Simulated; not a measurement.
# Cu3Pt (111): surface energy and levels

This session takes Cu3Pt and sets out to cut the (111) surface, relax it and get its surface energy and levels.

Program: an electronic-structure code. Level of theory: DFT PBEsol, scalar-relativistic, plane waves, PAW. These are calculated values, not measurements.

1 further run of the same task is left out (set aside as unsound or not needed).

## 1. The system as given

The structure is cubic, space group Pm-3m (No. 221). The conventional cell has a = 3.666 Å, b = 3.666 Å, c = 3.666 Å, α = 90.00°, β = 90.00°, γ = 90.00°. Cu (site symmetry 4/mmm) is surrounded by 8 Cu at 2.59 Å and 4 Pt at 2.59 Å. Pt (site symmetry m-3m) is surrounded by 12 Cu at 2.59 Å.

Coordinates:

```
Cu Pt
1.0
     3.66650    0.00000    0.00000
     0.00000    3.66650    0.00000
     0.00000    0.00000    3.66650
Cu Pt
3 1
Cartesian
  0.0000 1.8332 1.8332
  1.8332 0.0000 1.8332
  1.8332 1.8332 0.0000
  0.0000 0.0000 0.0000
```

It is the result of an earlier relaxation at this level (volume 12.32 Å³/atom; gap on the mesh: none (metal)).

## 2. Bulk reference on the slab's mesh

Contents of input.yaml:

```yaml
crystal:
  lattice:
    - [5.1852097767, 0.0, 0.0]
    - [-2.5926048883, 4.4905233906, 0.0]
    - [2.5926048883, 1.4968411302, 2.116853027]
  atoms:
    - { symbol: Cu, position: [0.5, 0.5, 0.0] }
    - { symbol: Cu, position: [0.5, 0.0, 0.0] }
    - { symbol: Cu, position: [0.0, 0.5, 0.0] }
    - { symbol: Pt, position: [0.0, 0.0, 0.0] }
basis:
  ecutwfc: 420
kpoints:
  mp_grid: { grid: [9, 9, 16] }
hamiltonian:
  xc: pbesol
scf:
  occupations: { method: gaussian, width: 0.1 }
output:
  forces: true
  stress: true
  eigenvalues: true
```

Run with:

```bash
$ dft run input.yaml --threads 4 --pin off --max-ram 10240MiB --backend cpu --events-out ev --progress --plain --runs-dir out
```

The program printed (excerpt; [...] marks lines left out):

```text
Warning: crystal.symmetry: narrowed to the stabiliser of the k-point mesh — unitary ops 48 → 4; excluded 44 operations that carry a point of the 9×9×16 mesh (shift [0, 0, 0]) off the mesh (the run samples exactly the mesh kpoints.mp_grid names, as under crystal.symmetry.detect: false, and [...]
Warning: RAYON_NUM_THREADS=4 ignored (pool sized by the plan → 4); use --threads N
[...]
Pseudopotentials: kind: paw
Pseudopotential: Cu, paw, valence charge 19, recommended cutoff 420 eV (normal), Cu.paw
Pseudopotential: Pt, paw, valence charge 18, recommended cutoff 420 eV (normal), Pt.paw
Functional definition: PBEsol
[...]
Crystal: 4 atoms, lattice volume = 49.289 Å³
Basis set: ecut = 420 eV, 949 PW (Γ), FFT grids on a1+a2−a3, −a1+a3, a3, exchange–correlation on 50×50×50 points (8 copies of the dense FFT grid, shifted against one another)
[...]
SCF iter   8: F=-32150.662982 eV  HF=-32150.662982 eV  |F-HF|=1.27e-9  |Δ(HF+E_count)|=   6.01e-8  Δρ=3.78e-6  dr2=5.28e-9  ethr=1.33e-10  ⟨swp⟩=7.8  Hψ=67887  notcnv=0
[...]
SCF converged after 8 iterations
Free energy (F): -32150.662982 eV
[...]
E sigma→0 (E₀):  -32150.658798 eV
Entropy (-TS):   -0.008367 eV (-2.092 meV/atom)
Fermi energy:    18.794926 eV
[...]
--- Forces (eV/Å), atoms counted from 1 ---
  atom   1  Cu     0.00000000     0.00000000     0.00000000
  atom   2  Cu     0.00000000     0.00000000     0.00000000
  atom   3  Cu     0.00000000     0.00000000     0.00000000
  atom   4  Pt     0.00000000     0.00000000    -0.00000000
[...]
--- Stress (GPa, compression-positive) ---
        0.087426      -0.010428      -0.057987
       -0.010428       0.099467      -0.033479
       -0.057986      -0.033478       0.080962
  P = ⅓ Tr σ = 0.0893 GPa (0.893 kbar)
--- Band table (eV; the first three rows and the last of 365) ---
[...]
```

Run time: 16 s. Hardware: 4 threads of Intel Xeon at 2.70GHz, shared host; peak memory 0.83 GiB.

The bulk reference has the slab's in-plane cell, mesh and smearing. Its energy with the smearing taken to zero: -8037.6647 eV/atom.

## 3. The (111) slab

Planes are indexed in the bulk's conventional cell (Pm-3m (No. 221)), a = 3.666 Å, b = 3.666 Å, c = 3.666 Å, α = 90.00°, β = 90.00°, γ = 90.00°.

The slab is a (111) slab, 12.7 Å thick as cut, with 15 Å of vacuum; its outer planes are Cu3Pt (top) and Cu3Pt (bottom).

The slab as cut. Layers, bottom to top:

| plane | atoms per cell | height over the lowest (Å) |
| --- | --- | --- |
| 1 | Cu3Pt | 0.00 |
| 2 | Cu3Pt | 2.12 |
| 3 | Cu3Pt | 4.23 |
| 4 | Cu3Pt | 6.35 |
| 5 | Cu3Pt | 8.47 |
| 6 | Cu3Pt | 10.58 |
| 7 | Cu3Pt | 12.70 |

(Continued in part 2 of 3.)
